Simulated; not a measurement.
# MgO: an energy map of one atom

Aim: for MgO, map the energy of atom 2 (O) over a plane.

The COD cell was measured well above room temperature, so it is larger than a cold one.

Computed with an electronic-structure code (DFT PBEsol, scalar-relativistic, plane waves, PAW, unless a step's input says otherwise).

## (1) The starting structure

The structure is cubic, space group Fm-3m (No. 225). The conventional cell has a = 4.270 Å, b = 4.270 Å, c = 4.270 Å, α = 90.00°, β = 90.00°, γ = 90.00°. Mg (site symmetry m-3m) is surrounded by 6 O at 2.14 Å. O (site symmetry m-3m) is surrounded by 6 Mg at 2.14 Å.

Coordinates:

```cif
data_structure
_symmetry_space_group_name_H-M 'Fm-3m'
_symmetry_Int_Tables_number 225
_cell_length_a 4.2703
_cell_length_b 4.2703
_cell_length_c 4.2703
_cell_angle_alpha 90.000
_cell_angle_beta 90.000
_cell_angle_gamma 90.000
_cell_volume 77.87
loop_
_atom_site_label
_atom_site_type_symbol
_atom_site_symmetry_multiplicity
_atom_site_Wyckoff_symbol
_atom_site_fract_x
_atom_site_fract_y
_atom_site_fract_z
_atom_site_occupancy
Mg1 Mg 4 a 0.00000 0.00000 0.00000 1
O1 O 4 b 0.50000 0.00000 0.00000 1
```

The cell is taken as given, not relaxed at this level.

## (2) Zero of energy

Reference values: F = -2475.8573 eV; pressure -5.76 GPa; largest force 0.000 eV/Å; gap on the mesh 4.25 eV. It was computed beforehand with the settings of the runs below.

## (3) Next: an energy map of one atom

Atom 2 (O) is moved by p along (1.000, 0.000, 0.000) and q along (0.000, 0.000, 1.000) (Å), all else fixed; its images in the other cells move with it. Points alike by symmetry are run once.

## (4) p = -0.200, q = -0.200

The input, input.yaml:

```yaml
crystal:
  lattice:
    - [0.0, 2.13515, 2.13515]
    - [2.13515, 0.0, 2.13515]
    - [2.13515, 2.13515, 0.0]
  atoms:
    - { symbol: Mg, position: [0.0, 0.0, 0.0] }
    - { symbol: O, position: [0.5, 0.4063297661, 0.5] }
basis:
  ecutwfc: 420
kpoints:
  mp_grid: { grid: [10, 10, 10] }
hamiltonian:
  xc: pbesol
scf:
  occupations: { method: gaussian, width: 0.05 }
output:
  forces: true
  stress: true
  eigenvalues: true
```

Run with:

```sh
dft run input.yaml --threads 1 --pin off --max-ram 2560MiB --backend cpu --events-out ev --progress --plain --runs-dir out
```

The program printed, cut to the lines that bear on the results:

```text
Warning: RAYON_NUM_THREADS=1 ignored (pool sized by the plan → 1); use --threads N
[...]
Pseudopotentials: kind: paw
Pseudopotential: Mg, paw, valence charge 10, recommended cutoff 420 eV (normal), Mg.paw
Pseudopotential: O, paw, valence charge 6, recommended cutoff 420 eV (normal), O.paw
Functional definition: PBEsol
[...]
Crystal: 2 atoms, lattice volume = 19.468 Å³
Basis set: ecut = 420 eV, 339 PW (Γ), exchange–correlation on 48×48×48 points (8 copies of the dense FFT grid, shifted against one another)
Bands: 12, of which v1, the nominal top of the filled ones, is band 8 counted from 1 (7 counted from 0)
Symmetry: 4 space group operations
Space group: Imm2 (ITA 44), of the structure as read, at distance tolerance 2.7e-5 Å
k-points: 171 of 1000 (time reversal used)
[...]
SCF iter   1: F=—  HF=-2475.680921 eV  |F-HF|=—  |Δ(HF+E_count)|=         —  Δρ=1.46e-2  dr2=3.34e-2  ethr=1.77e-3  ⟨swp⟩=5.5  Hψ=11986  notcnv=0
[...]
SCF iter   6: F=-2475.671250 eV  HF=-2475.671250 eV  |F-HF|=1.15e-10  |Δ(HF+E_count)|=   3.74e-9  Δρ=1.44e-6  dr2=1.72e-10  ethr=2.50e-11  ⟨swp⟩=2.1  Hψ=6249  notcnv=0
[...]
SCF converged after 6 iterations
Free energy (F): -2475.671250 eV
[...]
E sigma→0 (E₀):  -2475.671250 eV
Fermi energy:    9.567711 eV
[...]
--- Forces (eV/Å), atoms counted from 1 ---
  atom   1  Mg    -0.98456489     0.00000000    -0.98456489
  atom   2  O      0.98456426     0.00000000     0.98456426
[...]
--- Stress (GPa, compression-positive) ---
        4.830183       0.000000      -2.148920
        0.000000      -7.008845       0.000000
       -2.148920       0.000000       4.830183
  P = ⅓ Tr σ = 0.8838 GPa (8.838 kbar)
--- Band table (eV; the first three rows and the last of 171) ---
  k-point 0: bands = ["-64.4068", "-31.3375", "-31.3265", "-31.3145", "-9.5118", "7.3345", "7.4512", "7.4567", "11.6787", "22.9312", "23.2478", "23.3763"]
[...]
```

It took 3.8 s on 1 thread of Arm Neoverse V2, shared host; peak memory 0.3 GiB.

## (5) p = -0.200, q = 0.000

Changes to input.yaml since step 4:

```diff
@@ -7,3 +7,3 @@
     - { symbol: Mg, position: [0.0, 0.0, 0.0] }
-    - { symbol: O, position: [0.5, 0.4063297661, 0.5] }
+    - { symbol: O, position: [0.546835117, 0.453164883, 0.453164883] }
 basis:
```

Run with:

```sh
dft run input.yaml --threads 1 --pin off --max-ram 2560MiB --backend cpu --events-out ev --progress --plain --runs-dir out
```

The program printed, cut to the lines that bear on the results:

```text
Warning: RAYON_NUM_THREADS=1 ignored (pool sized by the plan → 1); use --threads N
[...]
[... 4 set-up lines as earlier in the session ...]
[...]
Crystal: 2 atoms, lattice volume = 19.468 Å³
Basis set: ecut = 420 eV, 339 PW (Γ), exchange–correlation on 48×48×48 points (8 copies of the dense FFT grid, shifted against one another)
Bands: 12, of which v1, the nominal top of the filled ones, is band 8 counted from 1 (7 counted from 0)
Symmetry: 8 space group operations
Space group: I4mm (ITA 107), of the structure as read, at distance tolerance 2.7e-5 Å
k-points: 102 of 1000 (time reversal used)
[...]
SCF iter   1: F=—  HF=-2475.765542 eV  |F-HF|=—  |Δ(HF+E_count)|=         —  Δρ=1.44e-2  dr2=3.23e-2  ethr=1.77e-3  ⟨swp⟩=5.5  Hψ=7032  notcnv=0
[...]
SCF iter   6: F=-2475.756175 eV  HF=-2475.756175 eV  |F-HF|=7.00e-11  |Δ(HF+E_count)|=   4.00e-9  Δρ=1.20e-6  dr2=1.33e-10  ethr=2.11e-11  ⟨swp⟩=2.0  Hψ=3863  notcnv=0
[...]
SCF converged after 6 iterations
Free energy (F): -2475.756175 eV
[...]
E sigma→0 (E₀):  -2475.756175 eV
Fermi energy:    9.599663 eV
[...]
--- Forces (eV/Å), atoms counted from 1 ---
  atom   1  Mg    -1.15247733    -0.00000000     0.00000000
  atom   2  O      1.15247780    -0.00000000     0.00000000
[...]
--- Stress (GPa, compression-positive) ---
        6.084781       0.000000       0.000000
        0.000000      -6.417813       0.000000
        0.000000       0.000000      -6.417813
  P = ⅓ Tr σ = -2.2503 GPa (-22.503 kbar)
--- Band table (eV; the first three rows and the last of 102) ---
  k-point 0: bands = ["-64.4449", "-31.3641", "-31.3637", "-31.3637", "-9.4934", "7.4285", "7.4792", "7.4792", "11.7197", "23.0197", "23.0977", "23.0977"]
[...]
```

Wall time 2.1 s (1 thread of Arm Neoverse V2, shared host); peak memory 0.28 GiB.

## (6) At p = -0.200, q = -0.100

Changes to input.yaml since step 5:

```diff
@@ -7,3 +7,3 @@
     - { symbol: Mg, position: [0.0, 0.0, 0.0] }
-    - { symbol: O, position: [0.546835117, 0.453164883, 0.453164883] }
+    - { symbol: O, position: [0.5234175585, 0.4297473245, 0.4765824415] }
 basis:
```

Run with:

```sh
dft run input.yaml --threads 1 --pin off --max-ram 2560MiB --backend cpu --events-out ev --progress --plain --runs-dir out
```

The program printed, cut to the lines that bear on the results:

```text
Warning: RAYON_NUM_THREADS=1 ignored (pool sized by the plan → 1); use --threads N
[...]
[... 4 set-up lines as earlier in the session ...]
[...]
Crystal: 2 atoms, lattice volume = 19.468 Å³
Basis set: ecut = 420 eV, 339 PW (Γ), exchange–correlation on 48×48×48 points (8 copies of the dense FFT grid, shifted against one another)
Bands: 12, of which v1, the nominal top of the filled ones, is band 8 counted from 1 (7 counted from 0)
Symmetry: 2 space group operations
Space group: Cm (ITA 8), of the structure as read, at distance tolerance 2.7e-5 Å
k-points: 282 of 1000 (time reversal used)
[...]
SCF iter   1: F=—  HF=-2475.746842 eV  |F-HF|=—  |Δ(HF+E_count)|=         —  Δρ=1.44e-2  dr2=3.26e-2  ethr=1.77e-3  ⟨swp⟩=5.5  Hψ=19534  notcnv=0
[...]
SCF iter   6: F=-2475.737440 eV  HF=-2475.737440 eV  |F-HF|=9.23e-11  |Δ(HF+E_count)|=   5.82e-9  Δρ=1.85e-6  dr2=3.05e-10  ethr=1.92e-10  ⟨swp⟩=2.1  Hψ=11452  notcnv=0
[...]
SCF converged after 6 iterations
Free energy (F): -2475.737440 eV
[...]
E sigma→0 (E₀):  -2475.737440 eV
Fermi energy:    9.592513 eV
[...]
--- Forces (eV/Å), atoms counted from 1 ---
  atom   1  Mg    -1.11145129     0.00000000    -0.39106807
  atom   2  O      1.11145225     0.00000000     0.39106829
[...]
--- Stress (GPa, compression-positive) ---
        5.758952       0.000000      -0.962606
        0.000000      -6.569970       0.000000
       -0.962608       0.000000      -3.702390
  P = ⅓ Tr σ = -1.5045 GPa (-15.045 kbar)
--- Band table (eV; the first three rows and the last of 282) ---
  k-point 0: bands = ["-64.4353", "-31.3602", "-31.3544", "-31.3483", "-9.4981", "7.4023", "7.4724", "7.4755", "11.7095", "22.9661", "23.1355", "23.1991"]
[...]
```

It took 5.4 s on 1 thread of Arm Neoverse V2, shared host; peak memory 0.34 GiB.

## (7) Point p = -0.100, q = 0.000

Changes to input.yaml since step 6:

```diff
@@ -7,3 +7,3 @@
     - { symbol: Mg, position: [0.0, 0.0, 0.0] }
-    - { symbol: O, position: [0.5234175585, 0.4297473245, 0.4765824415] }
+    - { symbol: O, position: [0.5234175585, 0.4765824415, 0.4765824415] }
 basis:
```

Run with:

```sh
dft run input.yaml --threads 1 --pin off --max-ram 2560MiB --backend cpu --events-out ev --progress --plain --runs-dir out
```

The program printed, cut to the lines that bear on the results:

```text
[...]
SCF converged after 6 iterations
Free energy (F): -2475.834613 eV
[...]
E sigma→0 (E₀):  -2475.834613 eV
Fermi energy:    9.628566 eV
[...]
--- Forces (eV/Å), atoms counted from 1 ---
  atom   1  Mg    -0.47053723    -0.00000000     0.00000000
  atom   2  O      0.47053984    -0.00000000     0.00000000
[...]
--- Stress (GPa, compression-positive) ---
       -2.904660       0.000000       0.000000
        0.000000      -5.928438       0.000000
        0.000000       0.000000      -5.928438
  P = ⅓ Tr σ = -4.9205 GPa (-49.205 kbar)
--- Band table (eV; the first three rows and the last of 102) ---
  k-point 0: bands = ["-64.4745", "-31.3931", "-31.3931", "-31.3929", "-9.4796", "7.4918", "7.5055", "7.5055", "11.7512", "22.9728", "22.9924", "22.9924"]
[...]
```

Run time: 2.2 s. Hardware: 1 thread of Arm Neoverse V2, shared host; peak memory 0.28 GiB.

## (8) Point p = -0.100, q = -0.100

Changes to input.yaml since step 7:

```diff
@@ -7,3 +7,3 @@
     - { symbol: Mg, position: [0.0, 0.0, 0.0] }
-    - { symbol: O, position: [0.5234175585, 0.4765824415, 0.4765824415] }
+    - { symbol: O, position: [0.5, 0.453164883, 0.5] }
 basis:
```

Run with:

```sh
dft run input.yaml --threads 1 --pin off --max-ram 2560MiB --backend cpu --events-out ev --progress --plain --runs-dir out
```

The program printed, cut to the lines that bear on the results:

```text
Warning: RAYON_NUM_THREADS=1 ignored (pool sized by the plan → 1); use --threads N
[...]
[... 4 set-up lines as earlier in the session ...]
[...]
Crystal: 2 atoms, lattice volume = 19.468 Å³
Basis set: ecut = 420 eV, 339 PW (Γ), exchange–correlation on 48×48×48 points (8 copies of the dense FFT grid, shifted against one another)
Bands: 12, of which v1, the nominal top of the filled ones, is band 8 counted from 1 (7 counted from 0)
[... 2 set-up lines as earlier in the session ...]
k-points: 171 of 1000 (time reversal used)
[...]
SCF iter   1: F=—  HF=-2475.822053 eV  |F-HF|=—  |Δ(HF+E_count)|=         —  Δρ=1.42e-2  dr2=3.16e-2  ethr=1.77e-3  ⟨swp⟩=5.5  Hψ=11736  notcnv=0
[...]
SCF iter   6: F=-2475.812894 eV  HF=-2475.812894 eV  |F-HF|=4.41e-11  |Δ(HF+E_count)|=   1.30e-8  Δρ=2.02e-6  dr2=4.07e-10  ethr=2.64e-10  ⟨swp⟩=2.1  Hψ=7059  notcnv=0
[...]
SCF converged after 6 iterations
Free energy (F): -2475.812894 eV
[...]
E sigma→0 (E₀):  -2475.812894 eV
Fermi energy:    9.620253 eV
[...]
--- Forces (eV/Å), atoms counted from 1 ---
  atom   1  Mg    -0.45123937     0.00000000    -0.45123937
  atom   2  O      0.45124136     0.00000000     0.45124136
[...]
--- Stress (GPa, compression-positive) ---
       -3.110704       0.000000      -0.417138
        0.000000      -6.093515       0.000000
       -0.417138       0.000000      -3.110704
  P = ⅓ Tr σ = -4.1050 GPa (-41.050 kbar)
--- Band table (eV; the first three rows and the last of 171) ---
  k-point 0: bands = ["-64.4645", "-31.3861", "-31.3833", "-31.3799", "-9.4843", "7.4671", "7.4974", "7.4996", "11.7409", "22.9506", "23.0284", "23.0649"]
[...]
```

It took 3.4 s on 1 thread of Arm Neoverse V2, shared host; peak memory 0.31 GiB.

## (9) Results of the scan

Energy above the undisturbed cell in eV/cell; points alike by symmetry are filled in, and a dash was not computed:

```csv
p \ q,-0.200,-0.100,0.000,0.100,0.200
-0.200,0.186,0.120,0.101,0.120,0.186
-0.100,0.120,0.044,0.023,0.044,0.120
0.000,0.101,0.023,0.000,0.023,0.101
0.100,0.120,0.044,0.023,0.044,0.120
0.200,0.186,0.120,0.101,0.120,0.186
```

Pressure in GPa:

```csv
p \ q,-0.200,-0.100,0.000,0.100,0.200
-0.200,0.9,-1.5,-2.3,-1.5,0.9
-0.100,-1.5,-4.1,-4.9,-4.1,-1.5
0.000,-2.3,-4.9,-5.8,-4.9,-2.3
0.100,-1.5,-4.1,-4.9,-4.1,-1.5
0.200,0.9,-1.5,-2.3,-1.5,0.9
```

Gap on the mesh in eV:

```csv
p \ q,-0.200,-0.100,0.000,0.100,0.200
-0.200,4.22,4.23,4.24,4.23,4.22
-0.100,4.23,4.24,4.25,4.24,4.23
0.000,4.24,4.25,4.25,4.25,4.24
0.100,4.23,4.24,4.25,4.24,4.23
0.200,4.22,4.23,4.24,4.23,4.22
```

## (10) Outcome

```
                         quantity                                       value
                    highest point  0.186 eV/cell at (p, q) = (-0.200, -0.200)
lowest point away from the origin            0.023 eV/cell at (-0.100, 0.000)
```

What this shows: The undisturbed cell is the lowest computed point. Read as harmonic, the points at ±0.100 Å give force constants of 4.53 eV/Å² along p and 4.53 eV/Å² along q, so the site is nearly isotropic in this plane. The gap on the mesh runs from 4.22 to 4.25 eV over the map.

The gaps are Kohn-Sham values of a semilocal functional, not quasiparticle or optical gaps. Such gaps usually fall short of the measured ones.
